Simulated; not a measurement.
# SnPt: other elements on the same sites

Aim: put other elements on the sites of SnPt (Sn → Cd; Pt → Ni, Sn → Ge), relax each crystal within the symmetry of the start, and see how size, gap and stability follow.

Program: an electronic-structure code. Level of theory: DFT PBEsol, scalar-relativistic, plane waves, PAW. These are calculated values, not measurements.

1 further run of the same task is left out (set aside as unsound or not needed). Runs told in other sessions of the task aren't counted.

## 1. Starting point

It takes space group P6_3/mmc (No. 194, hexagonal). The conventional cell has a = 4.124 Å, b = 4.124 Å, c = 5.439 Å, α = 90.00°, β = 90.00°, γ = 120.00°. Sn (site symmetry -6m2) has 6 Pt at 2.74 Å in its first shell of neighbours. Pt (site symmetry -3m) has 2 Pt at 2.72 Å and 6 Sn at 2.74 Å in its first shell of neighbours.

As a file:

```xyz
4
Lattice="4.1241 0.0000 0.0000 -2.0620 3.5716 0.0000 0.0000 0.0000 5.4392" Properties=species:S:1:pos:R:3 pbc="T T T"
Sn    0.0000    2.3810    1.3598
Sn    2.0620    1.1905    4.0794
Pt    0.0000    0.0000    0.0000
Pt    0.0000    0.0000    2.7196
```

It is the result of an earlier relaxation at this level (volume 20.03 Å³/atom; gap on the mesh: none (metal)).

## 2. Sn → Cd: the starting cell

CdPt starts from the relaxed positions of SnPt, with all lengths scaled by 1.012, a guess from tabulated radii.

## 3. Probe: one point at the start (CdPt)

File input.yaml:

```yaml
crystal:
  lattice:
    - [4.1747798424, 0.0, 0.0]
    - [-2.0873899212, 3.6154653987, 0.0]
    - [0.0, 0.0, 5.5060497853]
  atoms:
    - { symbol: Cd, position: [0.3333333333, 0.6666666667, 0.25] }
    - { symbol: Cd, position: [0.6666666667, 0.3333333333, 0.75] }
    - { symbol: Pt, position: [0.0, 0.0, 0.0] }
    - { symbol: Pt, position: [0.0, 0.0, 0.5] }
basis:
  ecutwfc: 420
kpoints:
  mp_grid: { grid: [6, 6, 4] }
hamiltonian:
  xc: pbesol
scf:
  occupations: { method: gaussian, width: 0.1 }
output:
  forces: true
  stress: true
  eigenvalues: true
```

On the command line:

```
$ dft run input.yaml --threads 1 --pin off --max-ram 2560MiB --backend cpu --events-out ev --progress --plain --runs-dir out
```

The log of the run, shortened:

```text
[...]
SCF converged after 6 iterations
Free energy (F): -41135.933105 eV
[...]
E sigma→0 (E₀):  -41135.927348 eV
Entropy (-TS):   -0.011515 eV (-2.879 meV/atom)
Fermi energy:    14.293175 eV
[...]
--- Forces (eV/Å), atoms counted from 1 ---
  atom   1  Cd     0.00000000    -0.00000000     0.00000000
  atom   2  Cd    -0.00000000     0.00000000     0.00000000
  atom   3  Pt     0.00000000    -0.00000000     0.00000000
  atom   4  Pt     0.00000000     0.00000000    -0.00000000
[...]
--- Stress (GPa, compression-positive) ---
       -4.204110      -0.000000       0.000000
       -0.000000      -4.204110       0.000000
        0.000000       0.000000      -5.475842
  P = ⅓ Tr σ = -4.6280 GPa (-46.280 kbar)
--- Band table (eV; the first three rows and the last of 21) ---
[...]
```

Wall time 2.3 s (1 thread of Oxide Virtual Turin-like (Zen 5), shared host); peak memory 0.42 GiB.

Read-out: pressure -4.6 GPa, largest force 0.00 eV/Å, gap on this mesh none (metal). The gap decides the next run's mesh: 12×12×8 points.

## 4. Full relaxation (CdPt)

input.yaml, as its differences from that of step 3:

```diff
@@ -13,3 +13,3 @@
 kpoints:
-  mp_grid: { grid: [6, 6, 4] }
+  mp_grid: { grid: [12, 12, 8] }
 hamiltonian:
@@ -22 +22,6 @@
   eigenvalues: true
+relax:
+  adjacent_minimum: "off"
+  f_tol: 0.01
+  max_steps: 60
+  cell: { stress_tol: 0.1 }
```

On the command line:

```
$ dft run input.yaml --threads 1 --pin off --max-ram 2560MiB --backend cpu --events-out ev --progress --plain --runs-dir out
```

The log of the run:

```text
Warning: RAYON_NUM_THREADS=1 ignored (pool sized by the plan → 1); use --threads N
Engine: dft, x86_64-unknown-linux-gnu
Pseudopotentials: kind: paw
Pseudopotential: Cd, paw, valence charge 20, recommended cutoff 420 eV (normal), Cd.paw
Pseudopotential: Pt, paw, valence charge 18, recommended cutoff 420 eV (normal), Pt.paw
Functional definition: PBEsol
  exchange = pbesol_x
  correlation = pbesol_c
Crystal: 4 atoms, lattice volume = 83.107 Å³
Basis set: ecut = 420 eV, 1597 PW (Γ), exchange–correlation on 60×60×80 points (8 copies of the dense FFT grid, shifted against one another)
Bands: 46, of which v1, the nominal top of the filled ones, is band 38 counted from 1 (37 counted from 0)
Symmetry: 24 space group operations
Space group: P63/mmc (ITA 194), of the structure as read, at distance tolerance 4.4e-5 Å
k-points: 95 of 1152
Non-local potential: Cd, projectors of the file, l = 0: 3, l = 1: 2, l = 2: 2, l = 3: 1
Non-local potential: Pt, projectors of the file, l = 0: 3, l = 1: 2, l = 2: 2, l = 3: 1
PAW form: soft (Blöchl's): semilocal exchange-correlation on the pseudo side does not see the compensation charge
PAW frozen core: Cd, regenerated for the run's functional, and the local potential with it (the file was generated under x = pbe(κ = 0.804, μ = 0.2195149727645171), c = pbe(β = 0.06672455060314922))
PAW frozen core: Pt, regenerated for the run's functional, and the local potential with it (the file was generated under x = pbe(κ = 0.804, μ = 0.2195149727645171), c = pbe(β = 0.06672455060314922))
PAW one-centre angular grid: Cd, 590 points (default); XC on 64 Gauss nodes
PAW one-centre angular grid: Pt, 590 points (default); XC on 64 Gauss nodes
Initial density: superposition of atomic densities (neutral atoms: chi_scale 0, normalization atom), corrected by the library's trained network
Initial wavefunctions: pseudopotential atomic-orbital guess
Functional: x = pbesol(κ = 0.804, μ = 0.12345679012345678), c = pbesol(β = 0.046)
SCF iter   1: F=—  HF=-41135.976232 eV  |F-HF|=—  |Δ(HF+E_count)|=         —  Δρ=6.41e-3  dr2=4.57e-2  ethr=1.77e-3  ⟨swp⟩=5.9  Hψ=15086  notcnv=0  defer=59
preconditioner: auto → LDOS  [metal: Δε(μ)=0.025 eV  Ē_g=10.546 eV  σ=0.100 eV  W_gap=0.14  n_scr=22 (ndim 8)  ℏωp=27.0 eV  f_vac=0.045  D(μ)=1.57/eV (n_scr^D=8)  β→1.0]
SCF iter   2: F=—  HF=-41135.977507 eV  |F-HF|=—  |Δ(HF+E_count)|=   1.27e-3  Δρ=6.68e-3  dr2=3.46e-2  ethr=6.01e-5  ⟨swp⟩=2.0  Hψ=8864  notcnv=0  defer=231
SCF iter   3: F=—  HF=-41135.967557 eV  |F-HF|=—  |Δ(HF+E_count)|=   9.95e-3  Δρ=6.27e-4  dr2=2.33e-4  ethr=4.55e-5  ⟨swp⟩=2.0  Hψ=6212  notcnv=0  defer=231
SCF iter   4: F=—  HF=-41135.967513 eV  |F-HF|=—  |Δ(HF+E_count)|=   4.43e-5  Δρ=2.20e-4  dr2=3.81e-5  ethr=3.07e-7  ⟨swp⟩=2.0  Hψ=7083  notcnv=0  defer=231
SCF iter   5: F=—  HF=-41135.967518 eV  |F-HF|=—  |Δ(HF+E_count)|=   5.72e-6  Δρ=5.08e-5  dr2=1.64e-6  ethr=5.01e-8  ⟨swp⟩=2.0  Hψ=6189  notcnv=0  defer=231
SCF iter   6: F=-41135.967518 eV  HF=-41135.967518 eV  |F-HF|=1.67e-8  |Δ(HF+E_count)|=   1.56e-7  Δρ=8.23e-6  dr2=3.71e-8  ethr=1.32e-10  ⟨swp⟩=7.5  Hψ=19789  notcnv=0
SCF 1 converged in 6 iterations: F = -41135.967518 eV  dr2 = 3.71e-8
relax step   1: F+E_penalty+E_count = -41135.96751841 eV  Δ(F+E_penalty+E_count) = +0.000e0 eV  max|allowed force component| = 8.095e-18 eV/Å  Δτ_max = 0.0000 Å  P = -4.629 GPa  Ω = 83.107 Å³  (6 SCF iters, dr2 threshold 1.00e-7 eV, accepted)
Crystal: 4 atoms, lattice volume = 75.690 Å³
Basis set: ecut = 420 eV, 1433 PW (Γ), exchange–correlation on 60×60×80 points (8 copies of the dense FFT grid, shifted against one another)
Initial density: handed on by an earlier stage of this run
Initial wavefunctions: those handed on with the density
iter 1 solved again at ethr=8.17e-5 eV; its pass at ethr=3.10e-3 eV (dr2=6.21e-2 eV) is discarded
SCF iter   1: F=—  HF=-41135.930968 eV  |F-HF|=—  |Δ(HF+E_count)|=         —  Δρ=7.75e-3  dr2=6.12e-2  ethr=8.17e-5  ⟨swp⟩=1.6  Hψ=18872  notcnv=0
preconditioner: auto → LDOS  [metal: Δε(μ)=0.030 eV  Ē_g=11.260 eV  σ=0.100 eV  W_gap=0.17  n_scr=22 (ndim 8)  ℏωp=28.3 eV  f_vac=0.029  D(μ)=1.48/eV (n_scr^D=8)  β→1.0]
SCF iter   2: F=—  HF=-41135.928003 eV  |F-HF|=—  |Δ(HF+E_count)|=   2.96e-3  Δρ=6.61e-3  dr2=4.15e-2  ethr=8.06e-5  ⟨swp⟩=2.0  Hψ=6344  notcnv=0
SCF iter   3: F=—  HF=-41135.918816 eV  |F-HF|=—  |Δ(HF+E_count)|=   9.19e-3  Δρ=6.78e-4  dr2=3.52e-4  ethr=5.46e-5  ⟨swp⟩=2.0  Hψ=6102  notcnv=0
SCF iter   4: F=—  HF=-41135.918741 eV  |F-HF|=—  |Δ(HF+E_count)|=   7.51e-5  Δρ=1.75e-4  dr2=1.42e-5  ethr=4.64e-7  ⟨swp⟩=2.0  Hψ=6782  notcnv=0
SCF iter   5: F=—  HF=-41135.918739 eV  |F-HF|=—  |Δ(HF+E_count)|=   2.33e-6  Δρ=6.57e-5  dr2=2.27e-6  ethr=1.87e-8  ⟨swp⟩=2.0  Hψ=7474  notcnv=0
SCF iter   6: F=-41135.918738 eV  HF=-41135.918738 eV  |F-HF|=2.52e-8  |Δ(HF+E_count)|=   1.59e-7  Δρ=1.49e-5  dr2=1.15e-7  ethr=5.26e-10  ⟨swp⟩=7.8  Hψ=17690  notcnv=0
SCF 2 converged in 6 iterations: F = -41135.918738 eV  dr2 = 1.15e-7
relax step   2: F+E_penalty+E_count = -41135.91873846 eV  Δ(F+E_penalty+E_count) = +4.878e-2 eV  max|allowed force component| = 4.626e-17 eV/Å  Δτ_max = 0.0000 Å  P = +8.115 GPa  Ω = 75.690 Å³  energy of the carried Pulay correction = +2.132e-3 eV  (6 SCF iters, dr2 threshold 4.00e-7 eV, rejected (line search))
Crystal: 4 atoms, lattice volume = 80.279 Å³
Basis set: ecut = 420 eV, 1555 PW (Γ), exchange–correlation on 60×60×80 points (8 copies of the dense FFT grid, shifted against one another)
iter 1 solved again at ethr=3.08e-5 eV; its pass at ethr=3.10e-3 eV (dr2=2.34e-2 eV) is discarded
SCF iter   1: F=—  HF=-41136.028614 eV  |F-HF|=—  |Δ(HF+E_count)|=         —  Δρ=4.67e-3  dr2=2.45e-2  ethr=3.08e-5  ⟨swp⟩=1.1  Hψ=18839  notcnv=0
preconditioner: auto → LDOS  [metal: Δε(μ)=0.016 eV  Ē_g=10.845 eV  σ=0.100 eV  W_gap=0.09  n_scr=22 (ndim 8)  ℏωp=27.5 eV  f_vac=0.040  D(μ)=1.34/eV (n_scr^D=2)  β→1.0]
SCF iter   2: F=—  HF=-41136.028341 eV  |F-HF|=—  |Δ(HF+E_count)|=   2.73e-4  Δρ=4.48e-3  dr2=2.13e-2  ethr=3.08e-5  ⟨swp⟩=2.0  Hψ=5704  notcnv=0
SCF iter   3: F=—  HF=-41136.023804 eV  |F-HF|=—  |Δ(HF+E_count)|=   4.54e-3  Δρ=4.77e-4  dr2=2.19e-4  ethr=2.81e-5  ⟨swp⟩=2.0  Hψ=5358  notcnv=0
SCF iter   4: F=—  HF=-41136.023753 eV  |F-HF|=—  |Δ(HF+E_count)|=   5.18e-5  Δρ=7.21e-5  dr2=2.18e-6  ethr=2.88e-7  ⟨swp⟩=2.1  Hψ=5958  notcnv=0
SCF iter   5: F=—  HF=-41136.023761 eV  |F-HF|=—  |Δ(HF+E_count)|=   8.09e-6  Δρ=3.67e-5  dr2=7.76e-7  ethr=2.86e-9  ⟨swp⟩=2.0  Hψ=7838  notcnv=0
SCF iter   6: F=—  HF=-41136.023761 eV  |F-HF|=—  |Δ(HF+E_count)|=   1.74e-7  Δρ=6.24e-6  dr2=2.11e-8  ethr=1.02e-9  ⟨swp⟩=2.3  Hψ=7238  notcnv=0
SCF iter   7: F=—  HF=-41136.023761 eV  |F-HF|=—  |Δ(HF+E_count)|=   1.06e-9  Δρ=9.99e-7  dr2=4.79e-10  ethr=2.78e-11  ⟨swp⟩=2.2  Hψ=6850  notcnv=0
SCF iter   8: F=-41136.023761 eV  HF=-41136.023761 eV  |F-HF|=0.00e0  |Δ(HF+E_count)|=  3.71e-10  Δρ=1.18e-7  dr2=9.02e-12  ethr=1.00e-12  ⟨swp⟩=5.1  Hψ=14543  notcnv=0
SCF 3 converged in 8 iterations: F = -41136.023761 eV  dr2 = 9.02e-12
relax step   3: F+E_penalty+E_count = -41136.02376058 eV  Δ(F+E_penalty+E_count) = -5.624e-2 eV  max|allowed force component| = 7.401e-17 eV/Å  Δτ_max = 0.0000 Å  P = -0.608 GPa  Ω = 80.279 Å³  energy of the carried Pulay correction = +7.940e-4 eV  (8 SCF iters, accepted)
Crystal: 4 atoms, lattice volume = 79.870 Å³
Basis set: ecut = 420 eV, 1553 PW (Γ), exchange–correlation on 60×60×80 points (8 copies of the dense FFT grid, shifted against one another)
iter 1 solved again at ethr=5.05e-7 eV; its pass at ethr=3.10e-3 eV (dr2=3.84e-4 eV) is discarded
SCF iter   1: F=—  HF=-41136.025072 eV  |F-HF|=—  |Δ(HF+E_count)|=         —  Δρ=5.07e-4  dr2=2.52e-4  ethr=5.05e-7  ⟨swp⟩=2.7  Hψ=18549  notcnv=0
preconditioner: auto → LDOS  [metal: Δε(μ)=0.029 eV  Ē_g=10.878 eV  σ=0.100 eV  W_gap=0.16  n_scr=22 (ndim 8)  ℏωp=27.6 eV  f_vac=0.036  D(μ)=1.45/eV (n_scr^D=8)  β→1.0]
SCF iter   2: F=—  HF=-41136.025073 eV  |F-HF|=—  |Δ(HF+E_count)|=   1.21e-6  Δρ=4.40e-4  dr2=1.99e-4  ethr=3.31e-7  ⟨swp⟩=2.0  Hψ=6965  notcnv=0
SCF iter   3: F=—  HF=-41136.025030 eV  |F-HF|=—  |Δ(HF+E_count)|=   4.24e-5  Δρ=4.98e-5  dr2=2.09e-6  ethr=2.62e-7  ⟨swp⟩=2.0  Hψ=5373  notcnv=0
SCF iter   4: F=-41136.025030 eV  HF=-41136.025030 eV  |F-HF|=1.98e-8  |Δ(HF+E_count)|=   3.73e-7  Δρ=9.85e-6  dr2=4.53e-8  ethr=5.26e-10  ⟨swp⟩=5.0  Hψ=16707  notcnv=0
SCF 4 converged in 4 iterations: F = -41136.025030 eV  dr2 = 4.53e-8
relax step   4: F+E_penalty+E_count = -41136.02503008 eV  Δ(F+E_penalty+E_count) = -1.269e-3 eV  max|allowed force component| = 4.973e-17 eV/Å  Δτ_max = 0.0000 Å  P = +0.108 GPa  Ω = 79.870 Å³  energy of the carried Pulay correction = +9.140e-4 eV  (4 SCF iters, dr2 threshold 4.00e-7 eV, accepted)
Crystal: 4 atoms, lattice volume = 79.951 Å³
iter 1 solved again at ethr=1.16e-8 eV; its pass at ethr=3.10e-3 eV (dr2=8.79e-6 eV) is discarded
SCF iter   1: F=—  HF=-41136.025037 eV  |F-HF|=—  |Δ(HF+E_count)|=         —  Δρ=7.76e-5  dr2=6.46e-6  ethr=1.16e-8  ⟨swp⟩=3.0  Hψ=18390  notcnv=0
preconditioner: auto → LDOS  [metal: Δε(μ)=0.029 eV  Ē_g=10.872 eV  σ=0.100 eV  W_gap=0.16  n_scr=22 (ndim 8)  ℏωp=27.5 eV  f_vac=0.036  D(μ)=1.44/eV (n_scr^D=8)  β→1.0]
SCF iter   2: F=—  HF=-41136.025045 eV  |F-HF|=—  |Δ(HF+E_count)|=   7.28e-6  Δρ=7.09e-5  dr2=4.61e-6  ethr=8.49e-9  ⟨swp⟩=2.0  Hψ=6587  notcnv=0
SCF iter   3: F=—  HF=-41136.025043 eV  |F-HF|=—  |Δ(HF+E_count)|=   1.10e-6  Δρ=1.02e-5  dr2=8.17e-8  ethr=6.06e-9  ⟨swp⟩=2.8  Hψ=7215  notcnv=0
SCF iter   4: F=-41136.025043 eV  HF=-41136.025043 eV  |F-HF|=3.00e-9  |Δ(HF+E_count)|=   1.92e-8  Δρ=2.31e-6  dr2=3.47e-9  ethr=5.22e-11  ⟨swp⟩=4.6  Hψ=14406  notcnv=0
SCF 5 converged in 4 iterations: F = -41136.025043 eV  dr2 = 3.47e-9
relax step   5: F+E_penalty+E_count = -41136.02504344 eV  Δ(F+E_penalty+E_count) = -1.337e-5 eV  max|allowed force component| = 4.973e-17 eV/Å  Δτ_max = 0.0000 Å  P = +0.001 GPa  Ω = 79.951 Å³  energy of the carried Pulay correction = +8.924e-4 eV  (4 SCF iters, dr2 threshold 3.97e-8 eV, accepted)
Basis set: ecut = 420 eV, 1553 PW (Γ), exchange–correlation on 60×60×72 points (8 copies of the dense FFT grid, shifted against one another)
Initial wavefunctions: pseudopotential atomic-orbital guess (no wavefunctions were taken with the density)
iter 1 solved again at ethr=5.40e-8 eV; its pass at ethr=3.10e-3 eV (dr2=4.10e-5 eV) is discarded
SCF iter   1: F=—  HF=-41136.024034 eV  |F-HF|=—  |Δ(HF+E_count)|=         —  Δρ=1.02e-4  dr2=1.37e-6  ethr=5.40e-8  ⟨swp⟩=3.1  Hψ=25807  notcnv=0
SCF iter   2: F=—  HF=-41136.024034 eV  |F-HF|=—  |Δ(HF+E_count)|=   6.95e-9  Δρ=3.82e-5  dr2=6.97e-7  ethr=1.81e-9  ⟨swp⟩=2.0  Hψ=7985  notcnv=0
SCF iter   3: F=—  HF=-41136.024033 eV  |F-HF|=—  |Δ(HF+E_count)|=   2.15e-7  Δρ=1.78e-5  dr2=1.81e-7  ethr=9.17e-10  ⟨swp⟩=2.0  Hψ=7985  notcnv=0
SCF iter   4: F=—  HF=-41136.024033 eV  |F-HF|=—  |Δ(HF+E_count)|=   6.10e-8  Δρ=4.32e-6  dr2=1.09e-8  ethr=2.38e-10  ⟨swp⟩=2.9  Hψ=8400  notcnv=0
SCF iter   5: F=—  HF=-41136.024033 eV  |F-HF|=—  |Δ(HF+E_count)|=   3.60e-9  Δρ=7.33e-7  dr2=3.06e-10  ethr=1.43e-11  ⟨swp⟩=2.5  Hψ=7792  notcnv=0
SCF iter   6: F=-41136.024033 eV  HF=-41136.024033 eV  |F-HF|=7.28e-12  |Δ(HF+E_count)|=  1.09e-10  Δρ=7.39e-8  dr2=3.07e-12  ethr=1.00e-12  ⟨swp⟩=4.0  Hψ=13742  notcnv=0
SCF 6 converged in 6 iterations: F = -41136.024033 eV  dr2 = 3.07e-12
relax step   6: F+E_penalty+E_count = -41136.02403335 eV  Δ(F+E_penalty+E_count) = +1.010e-3 eV  max|allowed force component| = 7.864e-17 eV/Å  Δτ_max = 0.0000 Å  P = +0.010 GPa  Ω = 79.951 Å³  stress off target by 1.04e-2 GPa  SCF on the basis re-selected at this cell (its energy is not comparable with the rows above)  (6 SCF iters)
basis re-selected at this cell: Δ(F+E_penalty+E_count) = +1.010e-3 eV, ΔP = +0.009 GPa vs the last step (what re-selecting the basis moved, of the pressure what is left beyond the Pulay correction that the steps carried, after the strain that the cell walked since its last selection, with what the two solves' SCF thresholds leave and, on support functions, any second-order correction that the steps lacked; it is no measure of the basis error at this ecutwfc). The dense FFT grid was sized anew with the basis: this SCF ran on 30×30×36 points, the steps before it on 30×30×40, so part of this shift can come from that change (see relax.cell in the input reference). This SCF's stress stands 1.04e-2 GPa from its target on what of the cell is left free (relax.cell.stress_tol is 1.00e-1 GPa) and its largest allowed force component is 7.86e-17 eV/Å (relax.f_tol is 1.00e-2 eV/Å): within both
SCF converged after 6 iterations
Free energy (F): -41136.024033 eV
Harris-Foulkes:  -41136.024033 eV  (|F-HF|=7.28e-12)
Internal energy: -41136.016817 eV  (E = F + TS)
E sigma→0 (E₀):  -41136.020425 eV
Entropy (-TS):   -0.007217 eV (-1.804 meV/atom)
Fermi energy:    15.183381 eV
--- Per-component energies (eV) ---
  E_band       = -1230.663801
  E_kinetic    = 2290.675661
  E_local      = -9898.164033  (includes V_loc(G=0)·N_el)
  E_nonlocal   = 479.914449
  E_hartree    = 4303.571441
  E_xc         = -872.312254
  E_vxc        = -1047.821263  (∫ρ·V_xc dr)
  E_paw        = -26660.679605  (= ΣΔE_a)
  E_vpaw       = -1662.411701  (= ΣTr[D̂ρ^β])
  E_aug_tail   = 0.000396  (compensation charges beyond the density's cutoff)
  E_ewald      = -10780.280755
  E_core_change = 1.257882  (= ΣΔE_core)
  E_smearing   = -0.007217  (= −TS)
  E_closure    = 0.000000  (closes the sum)
  Σ components = -41136.024033   (vs F -41136.024033, Δ=0.00e0)
--- Forces (eV/Å), atoms counted from 1 ---
  atom   1  Cd    -0.00000000     0.00000000    -0.00000000
  atom   2  Cd    -0.00000000    -0.00000000     0.00000000
  atom   3  Pt     0.00000000     0.00000000     0.00000000
  atom   4  Pt     0.00000000    -0.00000000     0.00000000
  max |Σ_I F_I| component: 1.85e-17 eV/Å
--- Stress (GPa, compression-positive) ---
        0.009895      -0.000000      -0.000000
       -0.000000       0.009895       0.000000
       -0.000000       0.000000       0.010359
  P = ⅓ Tr σ = 0.0100 GPa (0.100 kbar)
--- Band table (eV; the first three rows and the last of 95) ---
  k-point 0: bands = ["-86.4639", "-86.4636", "-82.1654", "-82.1475", "-47.5736", "-47.5695", "-47.5466", "-47.5466", "-47.5456", "-47.5456", "-36.6444", "-36.3447", "-36.3447", "-36.3109", "-36.3109", "-36.2878", "7.0121", "7.0121", "7.0584", "7.0946", "7.0946", "7.2743", "7.3685", "7.3685", "7.5290", "7.6113", "7.6113", "11.1420", "11.6493", "12.0308", "12.0308", "12.8114", "12.8114", "13.9472", "14.0000", "14.0000", "14.8305", "14.8305", "18.4859", "20.8256", "20.8256", "22.8419", "24.1808", "24.2180", "24.2180", "25.1227"]
  k-point 1: bands = ["-86.4639", "-86.4636", "-82.1647", "-82.1482", "-47.5734", "-47.5697", "-47.5466", "-47.5466", "-47.5456", "-47.5456", "-36.6310", "-36.3435", "-36.3435", "-36.3122", "-36.3122", "-36.3016", "7.0282", "7.0282", "7.1052", "7.1052", "7.1262", "7.2808", "7.3617", "7.3617", "7.5742", "7.5833", "7.5833", "11.2452", "11.2783", "12.1098", "12.1098", "12.8588", "12.8588", "13.9374", "13.9374", "14.0426", "14.6901", "14.6901", "18.6075", "21.0154", "21.0154", "22.9384", "24.1556", "24.1655", "24.1655", "24.8051"]
  k-point 2: bands = ["-86.4638", "-86.4636", "-82.1628", "-82.1501", "-47.5730", "-47.5701", "-47.5464", "-47.5464", "-47.5457", "-47.5457", "-36.5930", "-36.3409", "-36.3398", "-36.3398", "-36.3159", "-36.3159", "7.0745", "7.0745", "7.1340", "7.1340", "7.2519", "7.2975", "7.3428", "7.3428", "7.5086", "7.5086", "7.7755", "10.4994", "11.5545", "12.3355", "12.3355", "12.9979", "12.9979", "13.7555", "13.7555", "13.9359", "14.3349", "14.3349", "19.1410", "21.5194", "21.5194", "23.1934", "23.8319", "23.9708", "23.9708", "24.2800"]
  k-point 94: bands = ["-86.4637", "-86.4637", "-82.1564", "-82.1564", "-47.5718", "-47.5718", "-47.5464", "-47.5464", "-47.5463", "-47.5463", "-36.4674", "-36.4674", "-36.3297", "-36.3297", "-36.3284", "-36.3284", "7.1725", "7.1725", "7.2350", "7.2350", "7.3217", "7.3217", "7.3957", "7.3957", "7.5920", "7.5920", "10.9990", "10.9990", "12.1101", "12.1101", "12.5125", "12.5125", "13.3020", "13.3020", "13.4369", "13.4369", "13.9126", "13.9126", "16.5548", "16.5548", "16.7028", "16.7028", "26.0233", "26.0233", "26.4128", "26.4128"]
--- Relaxed structure (5 steps of the walk, 4 accepted, 1 SCFs on fresh bases) ---
  F+E_penalty+E_count = -41136.02403335 eV   max|allowed force component| = 7.864e-17 eV/Å   (the final SCF, on the basis selected at the relaxed cell)
  cell:  # Å, volume = 79.9508 Å³
    - [4.14561969089225, 0.0, 5.22026352641376e-34]
    - [-2.072809845446125, 3.59021196674168, -7.396946757902515e-34]
    - [6.884921350103539e-34, -7.289916723639042e-34, 5.371720935134307]
  atoms:
    - { symbol: Cd, position: [0.33333333333333326, 0.6666666666666665, 0.24999999999999997] }
    - { symbol: Cd, position: [0.6666666666666665, 0.33333333333333326, 0.7499999999999998] }
    - { symbol: Pt, position: [-3.7369217400928486e-34, -6.381207741706687e-36, -8.236092143148846e-84] }
    - { symbol: Pt, position: [-3.6429892344352677e-34, 4.716544852565824e-36, 0.49999999999999994] }
```

It took 87 s on 1 thread of Oxide Virtual Turin-like (Zen 5), shared host; peak memory 0.59 GiB.

Relaxation path:

| step | energy from step 1 (eV/cell) | largest force component (eV/Å) | pressure (GPa) | volume (Å³) |
| --- | --- | --- | --- | --- |
| 1 | 0.0000 | 0.0000 | -4.63 | 83.11 |
| 2 | 0.0488 | 0.0000 | 8.12 | 75.69 |
| 3 | -0.0562 | 0.0000 | -0.61 | 80.28 |
| 4 | -0.0575 | 0.0000 | 0.11 | 79.87 |
| 5 | -0.0575 | 0.0000 | 0.00 | 79.95 |
| 6 | -0.0565 | 0.0000 | 0.01 | 79.95 |

Step 1 is the start. Step 6 repeats the geometry before it on a plane-wave basis chosen anew for that cell, so its energy need not be comparable with the rows above. Step 2 was tried and not accepted.

|  | before | after | change |
| --- | --- | --- | --- |
| a (Å) | 4.175 | 4.146 | -0.7 % |
| b (Å) | 4.175 | 4.146 | -0.7 % |
| c (Å) | 5.506 | 5.372 | -2.4 % |
| volume (Å³/atom) | 20.78 | 19.99 | -3.8 % |
| shortest distance (Å) | 2.753 | 2.686 | -2.4 % |
| space group (0.01 Å) | P6_3/mmc | P6_3/mmc | same |

The run keeps the 24 symmetry operations of the start, so it could not have lowered the symmetry.

## 5. Swap Pt → Ni, Sn → Ge

NiGe starts from the relaxed positions of SnPt, with all lengths scaled by 0.923, a guess from tabulated radii. Atoms that may carry a moment start with parallel spins.

(Part 1 of 3 ends here.)
